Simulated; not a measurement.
**BeHBr (singlet): PBE, r2SCAN, PBE0, B3LYP, r2SCANh over a scan of the distance Br1–Be2, cc-pVTZ**

Aim: run BeHBr (singlet) with these functionals over a scan of the distance Br1–Be2, and hold them against the top wave-function level at the same points.

Method: cc-pVTZ, all electrons in the functionals; program: unnamed code, Gaussian basis.

Plan: PBE, r2SCAN, PBE0, B3LYP, r2SCANh, at 1.764 Å; 1.957 Å; 2.116 Å; 2.723 Å; 3.559 Å; 5.374 Å.

18 further runs of the same task are left out: 6 for a known fault of the program, 11 that didn't finish, 1 set aside as unsound or not needed.

**1. What is computed**

The geometry derives from a PBE0/def2-TZVP stationary point (not a proven minimum). One bond is set to the value named and the two fragments are kept rigid. No spin-orbit coupling is included. The filled d shell of Br may be among the frozen orbitals whatever the setting's name suggests; the logs give the count.

3 atoms, charge 0, spin multiplicity 1.

Atoms are counted from 1 here; the program's logs count them from 0.

Bond lengths: Br1–Be2 1.957 Å, Be2–H3 1.331 Å. Angles: Br1–Be2–H3 180.0°.

No dispersion term is added. B3LYP takes the VWN-RPA correlation.

The geometry shown and the zero of energy belong to the point 1.957 Å. The yardstick, RCCSDT(Q), and other wave-function levels (R restricted, U unrestricted, valence and pair active spaces) come from earlier runs.

**2. PBE, 1.764 Å**

Contents of in.yaml:

```yaml
crystal:
  periodic: [false, false, false]
  atoms:
    - {symbol: Br, position_ang: [0.000000, 0.000000, 1.619600]}
    - {symbol: Be, position_ang: [0.000000, 0.000000, -0.144400]}
    - {symbol: H, position_ang: [0.000000, 0.000000, -1.475200]}
basis:
  gaussian: {orbitals: cc-pVTZ}
hamiltonian: {xc: {name: PBE}}
output: {orbitals: {seedname: orbitals}}
```

On the command line:

```sh
> dft run in.yaml --threads 1 --pin off --events-out ev --progress --plain --max-ram 2393MiB
```

What it wrote:

```text
Functional definition: PBE
  name "PBE"
  cite "Perdew, Burke & Ernzerhof, Phys. Rev. Lett. 77, 3865 (1996) doi:10.1103/PhysRevLett.77.3865"
  parent pbe
  parameter kappa = 0.804
  parameter beta = 0.06672455060314922
  exchange = pbe_x(kappa = kappa, mu = beta*pi^2/3)
  correlation = pbe_c(beta = beta)
596 factors; their error is unknown
mean field evaluation 1: about -70453.8594 eV, gradient 1.6e1 eV
mean field evaluation 2: about -70454.1291 eV, gradient 1.3e1 eV
mean field evaluation 4: about -70454.6949 eV, gradient 1.1e0 eV
mean field evaluation 8: about -70454.6825 eV, gradient 1.6e-1 eV
mean field -70454.68254094 eV, -2589.1618274804 hartree, gradient 7.7e-5 eV, S^2 0.000000; 0 other end points of the search recorded, 0 dependent functions left out
reference -70454.68257621 eV, -2589.1618287766 hartree; 20, 20 occupied and 67, 67 virtual orbitals, 596 factors
Total energy: -70454.68257621 eV, -2589.1618287766 hartree
```

Wall time 0.57 s (1 thread of Intel Xeon 6975P-C, shared host).

**3. PBE, 1.957 Å**

Contents of in.yaml:

```yaml
crystal:
  periodic: [false, false, false]
  atoms:
    - {symbol: Br, position_ang: [0.000000, 0.000000, 1.748400]}
    - {symbol: Be, position_ang: [0.000000, 0.000000, -0.208800]}
    - {symbol: H, position_ang: [0.000000, 0.000000, -1.539600]}
basis:
  gaussian: {orbitals: cc-pVTZ}
hamiltonian: {xc: {name: PBE}}
output: {orbitals: {seedname: orbitals}}
```

Launched as before.

What it wrote, cut to the lines that bear on the results:

```text
Functional definition: PBE
  name "PBE"
  cite "Perdew, Burke & Ernzerhof, Phys. Rev. Lett. 77, 3865 (1996) doi:10.1103/PhysRevLett.77.3865"
  parent pbe
[...]
596 factors; their error is unknown
[...]
mean field -70455.06095911 eV, -2589.1757340919 hartree, gradient 5.5e-5 eV, S^2 0.000000; 0 other end points of the search recorded, 0 dependent functions left out
reference -70455.06099468 eV, -2589.1757353988 hartree; 20, 20 occupied and 67, 67 virtual orbitals, 596 factors
Total energy: -70455.06099468 eV, -2589.1757353988 hartree
```

It took 0.57 s on 1 thread of Intel Xeon 6975P-C, shared host.

**4. PBE, 2.116 Å**

Contents of in.yaml:

```yaml
crystal:
  periodic: [false, false, false]
  atoms:
    - {symbol: Br, position_ang: [0.000000, 0.000000, 1.854267]}
    - {symbol: Be, position_ang: [0.000000, 0.000000, -0.261733]}
    - {symbol: H, position_ang: [0.000000, 0.000000, -1.592533]}
basis:
  gaussian: {orbitals: cc-pVTZ}
hamiltonian: {xc: {name: PBE}}
output: {orbitals: {seedname: orbitals}}
```

The command is unchanged.

What it wrote, cut to the lines that bear on the results:

```text
Functional definition: PBE
  name "PBE"
  cite "Perdew, Burke & Ernzerhof, Phys. Rev. Lett. 77, 3865 (1996) doi:10.1103/PhysRevLett.77.3865"
  parent pbe
[...]
596 factors; their error is unknown
[...]
mean field -70454.89666004 eV, -2589.1696962121 hartree, gradient 6.1e-5 eV, S^2 0.000000; 0 other end points of the search recorded, 0 dependent functions left out
reference -70454.89669600 eV, -2589.1696975340 hartree; 20, 20 occupied and 67, 67 virtual orbitals, 596 factors
Total energy: -70454.89669600 eV, -2589.1696975340 hartree
```

Wall time 0.57 s (1 thread of Intel Xeon 6975P-C, shared host).

From 1.957 Å: +0.164 eV.

**5. PBE, 2.723 Å**

Contents of in.yaml:

```yaml
crystal:
  periodic: [false, false, false]
  atoms:
    - {symbol: Br, position_ang: [0.000000, 0.000000, 2.258933]}
    - {symbol: Be, position_ang: [0.000000, 0.000000, -0.464067]}
    - {symbol: H, position_ang: [0.000000, 0.000000, -1.794867]}
basis:
  gaussian: {orbitals: cc-pVTZ}
hamiltonian: {xc: {name: PBE}}
output: {orbitals: {seedname: orbitals}}
```

Launched as before.

What it wrote, cut to the lines that bear on the results:

```text
Functional definition: PBE
  name "PBE"
  cite "Perdew, Burke & Ernzerhof, Phys. Rev. Lett. 77, 3865 (1996) doi:10.1103/PhysRevLett.77.3865"
  parent pbe
[...]
596 factors; their error is unknown
[...]
mean field -70453.21405408 eV, -2589.1078615838 hartree, gradient 1.7e-5 eV, S^2 0.000000; 0 other end points of the search recorded, 0 dependent functions left out
reference -70453.21409196 eV, -2589.1078629759 hartree; 20, 20 occupied and 67, 67 virtual orbitals, 596 factors
Total energy: -70453.21409196 eV, -2589.1078629759 hartree
```

It took 0.57 s on 1 thread of Intel Xeon 6975P-C, shared host.

From 1.957 Å: +1.847 eV.

**6. PBE, 3.559 Å**

Contents of in.yaml:

```yaml
crystal:
  periodic: [false, false, false]
  atoms:
    - {symbol: Br, position_ang: [0.000000, 0.000000, 2.816267]}
    - {symbol: Be, position_ang: [0.000000, 0.000000, -0.742733]}
    - {symbol: H, position_ang: [0.000000, 0.000000, -2.073533]}
basis:
  gaussian: {orbitals: cc-pVTZ}
magnetization: {spin_polarized: true, initial_magnetization: 0}
hamiltonian: {xc: {name: PBE}}
output: {orbitals: {seedname: orbitals}}
```

The command is unchanged.

What it wrote, cut to the lines that bear on the results:

```text
Functional definition: PBE
  name "PBE"
  cite "Perdew, Burke & Ernzerhof, Phys. Rev. Lett. 77, 3865 (1996) doi:10.1103/PhysRevLett.77.3865"
  parent pbe
[...]
596 factors; their error is unknown
[...]
mean field -70451.27155713 eV, -2589.0364761377 hartree, gradient 4.7e-6 eV, S^2 0.000000; 6 other end points of the search recorded, 0 dependent functions left out
reference -70451.27159682 eV, -2589.0364775960 hartree; 20, 20 occupied and 67, 67 virtual orbitals, 596 factors
Total energy: -70451.27159682 eV, -2589.0364775960 hartree
```

Run time: 4.5 s. Hardware: 1 thread of Intel Xeon 6975P-C, shared host.

From the report: ⟨S²⟩ of the determinant 0.000 (pure singlet: 0.00).

From 1.957 Å: +3.789 eV.

**7. PBE, 5.374 Å**

Contents of in.yaml:

```yaml
crystal:
  periodic: [false, false, false]
  atoms:
    - {symbol: Br, position_ang: [0.000000, 0.000000, 4.026267]}
    - {symbol: Be, position_ang: [0.000000, 0.000000, -1.347733]}
    - {symbol: H, position_ang: [0.000000, 0.000000, -2.678533]}
basis:
  gaussian: {orbitals: cc-pVTZ}
magnetization: {spin_polarized: true, initial_magnetization: 0}
hamiltonian: {xc: {name: PBE}}
output: {orbitals: {seedname: orbitals}}
```

The command is unchanged.

What it wrote, cut to the lines that bear on the results:

```text
Functional definition: PBE
  name "PBE"
  cite "Perdew, Burke & Ernzerhof, Phys. Rev. Lett. 77, 3865 (1996) doi:10.1103/PhysRevLett.77.3865"
  parent pbe
[...]
596 factors; their error is unknown
[...]
mean field -70450.22206152 eV, -2588.9979078851 hartree, gradient 1.7e-6 eV, S^2 0.707957; 13 other end points of the search recorded, 0 dependent functions left out
reference -70450.22210836 eV, -2588.9979096065 hartree; 20, 20 occupied and 67, 67 virtual orbitals, 596 factors
Total energy: -70450.22210836 eV, -2588.9979096065 hartree
```

Wall time 9 s (1 thread of Intel Xeon 6975P-C, shared host).

From the report: ⟨S²⟩ of the determinant 0.708 (pure singlet: 0.00). The determinant is far from a pure spin state, so its energy mixes those of several spin states (harmless only where they are near-degenerate, as at dissociation).

From 1.957 Å: +4.839 eV.

**8. r2SCAN, 1.764 Å**

Contents of in.yaml:

```yaml
crystal:
  periodic: [false, false, false]
  atoms:
    - {symbol: Br, position_ang: [0.000000, 0.000000, 1.619600]}
    - {symbol: Be, position_ang: [0.000000, 0.000000, -0.144400]}
    - {symbol: H, position_ang: [0.000000, 0.000000, -1.475200]}
basis:
  gaussian: {orbitals: cc-pVTZ}
hamiltonian: {xc: {name: r2SCAN}}
output: {forces: true}
```

Launched as before.

What it wrote, cut to the lines that bear on the results:

```text
Functional definition: r2SCAN
  name "r2SCAN"
  cite "Furness, Kaplan, Ning, Perdew & Sun, J. Phys. Chem. Lett. 11, 8208 (2020) doi:10.1021/acs.jpclett.0c02405"
  cite "Furness, Kaplan, Ning, Perdew & Sun, J. Phys. Chem. Lett. 11, 9248 (2020) doi:10.1021/acs.jpclett.0c03077"
  parent r2scan
[...]
596 factors; their error is unknown
[...]
reference -70465.53522647 eV, -2589.5606563177 hartree; 20, 20 occupied and 67, 67 virtual orbitals, 596 factors
Total energy: -70465.53522647 eV, -2589.5606563177 hartree
Atom 0 at     0.000000     0.000000     1.619600 Å, force    -0.000000    -0.000000     4.566583 eV/Å
Atom 1 at     0.000000     0.000000    -0.144400 Å, force    -0.000000     0.000000    -4.640342 eV/Å
Atom 2 at     0.000000     0.000000    -1.475200 Å, force     0.000000    -0.000000     0.073759 eV/Å
Dipole moment:     0.000000     0.000000     0.092316 e Å
```

It took 1.3 s on 1 thread of Intel Xeon 6975P-C, shared host.

**9. r2SCAN, 1.957 Å**

Contents of in.yaml:

```yaml
crystal:
  periodic: [false, false, false]
  atoms:
    - {symbol: Br, position_ang: [0.000000, 0.000000, 1.748400]}
    - {symbol: Be, position_ang: [0.000000, 0.000000, -0.208800]}
    - {symbol: H, position_ang: [0.000000, 0.000000, -1.539600]}
basis:
  gaussian: {orbitals: cc-pVTZ}
hamiltonian: {xc: {name: r2SCAN}}
output: {forces: true}
```

Launched as before.

What it wrote, cut to the lines that bear on the results:

```text
Functional definition: r2SCAN
  name "r2SCAN"
  cite "Furness, Kaplan, Ning, Perdew & Sun, J. Phys. Chem. Lett. 11, 8208 (2020) doi:10.1021/acs.jpclett.0c02405"
  cite "Furness, Kaplan, Ning, Perdew & Sun, J. Phys. Chem. Lett. 11, 9248 (2020) doi:10.1021/acs.jpclett.0c03077"
  parent r2scan
[...]
596 factors; their error is unknown
[...]
reference -70465.91009429 eV, -2589.5744324558 hartree; 20, 20 occupied and 67, 67 virtual orbitals, 596 factors
Total energy: -70465.91009429 eV, -2589.5744324558 hartree
Atom 0 at     0.000000     0.000000     1.748400 Å, force     0.000000    -0.000000    -0.084198 eV/Å
Atom 1 at     0.000000     0.000000    -0.208800 Å, force     0.000000     0.000000     0.009170 eV/Å
Atom 2 at     0.000000     0.000000    -1.539600 Å, force    -0.000000    -0.000000     0.075027 eV/Å
Dipole moment:     0.000000     0.000000    -0.063698 e Å
```

Wall time 1.4 s (1 thread of Intel Xeon 6975P-C, shared host).

**10. r2SCAN, 2.116 Å**

Contents of in.yaml:

```yaml
crystal:
  periodic: [false, false, false]
  atoms:
    - {symbol: Br, position_ang: [0.000000, 0.000000, 1.854267]}
    - {symbol: Be, position_ang: [0.000000, 0.000000, -0.261733]}
    - {symbol: H, position_ang: [0.000000, 0.000000, -1.592533]}
basis:
  gaussian: {orbitals: cc-pVTZ}
hamiltonian: {xc: {name: r2SCAN}}
output: {forces: true}
```

The command is unchanged.

What it wrote:

```text
Functional definition: r2SCAN
  name "r2SCAN"
  cite "Furness, Kaplan, Ning, Perdew & Sun, J. Phys. Chem. Lett. 11, 8208 (2020) doi:10.1021/acs.jpclett.0c02405"
  cite "Furness, Kaplan, Ning, Perdew & Sun, J. Phys. Chem. Lett. 11, 9248 (2020) doi:10.1021/acs.jpclett.0c03077"
  parent r2scan
  parameter k0 = 0.174
  parameter k1 = 0.065
  parameter a1 = 4.9479
  exchange = r2scan_x(k0 = k0, k1 = k1, a1 = a1)
  correlation = r2scan_c
596 factors; their error is unknown
mean field evaluation 1: about -70465.2143 eV, gradient 1.2e1 eV
mean field evaluation 2: about -70465.4103 eV, gradient 1.1e1 eV
mean field evaluation 4: about -70465.7531 eV, gradient 4.2e-1 eV
mean field evaluation 8: about -70465.7359 eV, gradient 1.7e-1 eV
mean field evaluation 16: about -70465.7359 eV, gradient 2.1e-5 eV
mean field -70465.73593121 eV, -2589.5680320805 hartree, gradient 2.1e-5 eV, S^2 0.000000; 0 other end points of the search recorded, 0 dependent functions left out
the calculation of the forces begins
reference -70465.73594191 eV, -2589.5680324740 hartree; 20, 20 occupied and 67, 67 virtual orbitals, 596 factors
Total energy: -70465.73594191 eV, -2589.5680324740 hartree
Atom 0 at     0.000000     0.000000     1.854267 Å, force     0.000000     0.000000    -1.899098 eV/Å
Atom 1 at     0.000000     0.000000    -0.261733 Å, force     0.000000     0.000000     1.812010 eV/Å
Atom 2 at     0.000000     0.000000    -1.592533 Å, force    -0.000000    -0.000000     0.087088 eV/Å
Dipole moment:    -0.000000     0.000000    -0.199587 e Å
```

It took 1.4 s on 1 thread of Intel Xeon 6975P-C, shared host.

From 1.957 Å: +0.174 eV.

**11. r2SCAN, 2.723 Å**

Contents of in.yaml:

```yaml
crystal:
  periodic: [false, false, false]
  atoms:
    - {symbol: Br, position_ang: [0.000000, 0.000000, 2.258933]}
    - {symbol: Be, position_ang: [0.000000, 0.000000, -0.464067]}
    - {symbol: H, position_ang: [0.000000, 0.000000, -1.794867]}
basis:
  gaussian: {orbitals: cc-pVTZ}
hamiltonian: {xc: {name: r2SCAN}}
```

Launched as before.

What it wrote, cut to the lines that bear on the results:

```text
Functional definition: r2SCAN
  name "r2SCAN"
  cite "Furness, Kaplan, Ning, Perdew & Sun, J. Phys. Chem. Lett. 11, 8208 (2020) doi:10.1021/acs.jpclett.0c02405"
  cite "Furness, Kaplan, Ning, Perdew & Sun, J. Phys. Chem. Lett. 11, 9248 (2020) doi:10.1021/acs.jpclett.0c03077"
  parent r2scan
[...]
596 factors; their error is unknown
[...]
mean field -70463.98848982 eV, -2589.5038147939 hartree, gradient 2.0e-5 eV, S^2 0.000000; 0 other end points of the search recorded, 0 dependent functions left out
reference -70463.98850134 eV, -2589.5038152172 hartree; 20, 20 occupied and 67, 67 virtual orbitals, 596 factors
Total energy: -70463.98850134 eV, -2589.5038152172 hartree
```

Wall time 1.1 s (1 thread of Intel Xeon 6975P-C, shared host).

From 1.957 Å: +1.922 eV.

**12. r2SCAN, 3.559 Å**

Contents of in.yaml:

```yaml
crystal:
  periodic: [false, false, false]
  atoms:
    - {symbol: Br, position_ang: [0.000000, 0.000000, 2.816267]}
    - {symbol: Be, position_ang: [0.000000, 0.000000, -0.742733]}
    - {symbol: H, position_ang: [0.000000, 0.000000, -2.073533]}
basis:
  gaussian: {orbitals: cc-pVTZ}
magnetization: {spin_polarized: true, initial_magnetization: 0}
hamiltonian: {xc: {name: r2SCAN}}
output: {forces: true}
```

Launched as before.

What it wrote:

```text
Functional definition: r2SCAN
  name "r2SCAN"
  cite "Furness, Kaplan, Ning, Perdew & Sun, J. Phys. Chem. Lett. 11, 8208 (2020) doi:10.1021/acs.jpclett.0c02405"
  cite "Furness, Kaplan, Ning, Perdew & Sun, J. Phys. Chem. Lett. 11, 9248 (2020) doi:10.1021/acs.jpclett.0c03077"
  parent r2scan
  parameter k0 = 0.174
  parameter k1 = 0.065
  parameter a1 = 4.9479
  exchange = r2scan_x(k0 = k0, k1 = k1, a1 = a1)
  correlation = r2scan_c
596 factors; their error is unknown
mean field evaluation 1: about -70459.0115 eV, gradient 1.6e1 eV
mean field evaluation 2: about -70280.5476 eV, gradient 9.4e1 eV
mean field evaluation 4: about -70460.6779 eV, gradient 1.1e1 eV
mean field evaluation 8: about -70461.9575 eV, gradient 1.4e-1 eV
mean field evaluation 16: about -70461.9421 eV, gradient 2.9e-5 eV
mean field evaluation 32: about -70460.3067 eV, gradient 1.6e0 eV
mean field -70461.98808974 eV, -2589.4303014468 hartree, gradient 2.0e-5 eV, S^2 0.254118; 7 other end points of the search recorded, 0 dependent functions left out
the calculation of the forces begins
reference -70461.98810550 eV, -2589.4303020263 hartree; 20, 20 occupied and 67, 67 virtual orbitals, 596 factors
Total energy: -70461.98810550 eV, -2589.4303020263 hartree
Atom 0 at     0.000000     0.000000     2.816267 Å, force    -0.000000    -0.000000    -1.502129 eV/Å
Atom 1 at     0.000000     0.000000    -0.742733 Å, force     0.000000    -0.000000     1.437130 eV/Å
Atom 2 at     0.000000     0.000000    -2.073533 Å, force    -0.000000     0.000000     0.065000 eV/Å
Dipole moment:    -0.000000     0.000000    -1.178179 e Å
```

Wall time 7.5 s (1 thread of Intel Xeon 6975P-C, shared host).

From the report: ⟨S²⟩ of the determinant 0.254 (pure singlet: 0.00).

From 1.957 Å: +3.922 eV.

**13. r2SCAN, 5.374 Å**

Contents of in.yaml:

```yaml
crystal:
  periodic: [false, false, false]
  atoms:
    - {symbol: Br, position_ang: [0.000000, 0.000000, 4.026267]}
    - {symbol: Be, position_ang: [0.000000, 0.000000, -1.347733]}
    - {symbol: H, position_ang: [0.000000, 0.000000, -2.678533]}
basis:
  gaussian: {orbitals: cc-pVTZ}
magnetization: {spin_polarized: true, initial_magnetization: 0}
hamiltonian: {xc: {name: r2SCAN}}
output: {forces: true}
```

Same command.

What it wrote:

```text
Functional definition: r2SCAN
  name "r2SCAN"
  cite "Furness, Kaplan, Ning, Perdew & Sun, J. Phys. Chem. Lett. 11, 8208 (2020) doi:10.1021/acs.jpclett.0c02405"
  cite "Furness, Kaplan, Ning, Perdew & Sun, J. Phys. Chem. Lett. 11, 9248 (2020) doi:10.1021/acs.jpclett.0c03077"
  parent r2scan
  parameter k0 = 0.174
  parameter k1 = 0.065
  parameter a1 = 4.9479
  exchange = r2scan_x(k0 = k0, k1 = k1, a1 = a1)
  correlation = r2scan_c
596 factors; their error is unknown
mean field evaluation 1: about -70456.5140 eV, gradient 1.6e1 eV
mean field evaluation 2: about -70230.9314 eV, gradient 8.6e1 eV
mean field evaluation 4: about -70458.1839 eV, gradient 8.4e0 eV
mean field evaluation 8: about -70445.8745 eV, gradient 2.0e1 eV
mean field evaluation 16: about -70460.3301 eV, gradient 2.6e-3 eV
mean field evaluation 32: about -70460.9745 eV, gradient 1.2e-3 eV
mean field evaluation 64: about -70460.9713 eV, gradient 1.9e-1 eV
mean field evaluation 96: about -70460.6027 eV, gradient 6.0e0 eV
mean field evaluation 128: about -70460.7917 eV, gradient 4.0e0 eV
mean field -70460.97452177 eV, -2589.3930535110 hartree, gradient 1.4e-8 eV, S^2 0.750392; 12 other end points of the search recorded, 0 dependent functions left out
the calculation of the forces begins
reference -70460.97453958 eV, -2589.3930541656 hartree; 20, 20 occupied and 67, 67 virtual orbitals, 596 factors
Total energy: -70460.97453958 eV, -2589.3930541656 hartree
Atom 0 at     0.000000     0.000000     4.026267 Å, force     0.000000     0.000000    -0.135757 eV/Å
Atom 1 at     0.000000     0.000000    -1.347733 Å, force    -0.000000    -0.000000     0.272616 eV/Å
Atom 2 at     0.000000     0.000000    -2.678533 Å, force     0.000000     0.000000    -0.136859 eV/Å
Dipole moment:    -0.000000     0.000000    -1.098333 e Å
```

Wall time 19 s (1 thread of Intel Xeon 6975P-C, shared host).

From the report: ⟨S²⟩ of the determinant 0.750 (pure singlet: 0.00). The determinant is far from a pure spin state, so its energy mixes those of several spin states (harmless only where they are near-degenerate, as at dissociation).

From 1.957 Å: +4.936 eV.

**14. PBE0, 1.764 Å**

Contents of in.yaml:

```yaml
crystal:
  periodic: [false, false, false]
  atoms:
    - {symbol: Br, position_ang: [0.000000, 0.000000, 1.619600]}
    - {symbol: Be, position_ang: [0.000000, 0.000000, -0.144400]}
    - {symbol: H, position_ang: [0.000000, 0.000000, -1.475200]}
basis:
  gaussian: {orbitals: cc-pVTZ}
hamiltonian: {xc: {name: PBE0}}
output: {forces: true, orbitals: {seedname: orbitals}}
```

The command is unchanged.

What it wrote, cut to the lines that bear on the results:

```text
Functional definition: PBE0
  name "PBE0"
  cite "Adamo & Barone, J. Chem. Phys. 110, 6158 (1999) doi:10.1063/1.478522"
  cite "Perdew, Burke & Ernzerhof, Phys. Rev. Lett. 77, 3865 (1996) doi:10.1103/PhysRevLett.77.3865"
  parent pbe
[...]
635 factors; their error is unknown
[...]
mean field -70457.38761648 eV, -2589.2612371732 hartree, gradient 1.1e-5 eV, S^2 0.000000; 0 other end points of the search recorded, 0 dependent functions left out
[...]
reference -70457.38764244 eV, -2589.2612381272 hartree; 20, 20 occupied and 67, 67 virtual orbitals, 635 factors
Total energy: -70457.38764244 eV, -2589.2612381272 hartree
Atom 0 at     0.000000     0.000000     1.619600 Å, force    -0.000000    -0.000000     4.497010 eV/Å
Atom 1 at     0.000000     0.000000    -0.144400 Å, force     0.000000    -0.000000    -4.552850 eV/Å
Atom 2 at     0.000000     0.000000    -1.475200 Å, force    -0.000000     0.000000     0.055840 eV/Å
Dipole moment:     0.000000     0.000000     0.087593 e Å
```

Wall time 0.9 s (1 thread of Intel Xeon 6975P-C, shared host).

(Part 1 of 3 ends here.)
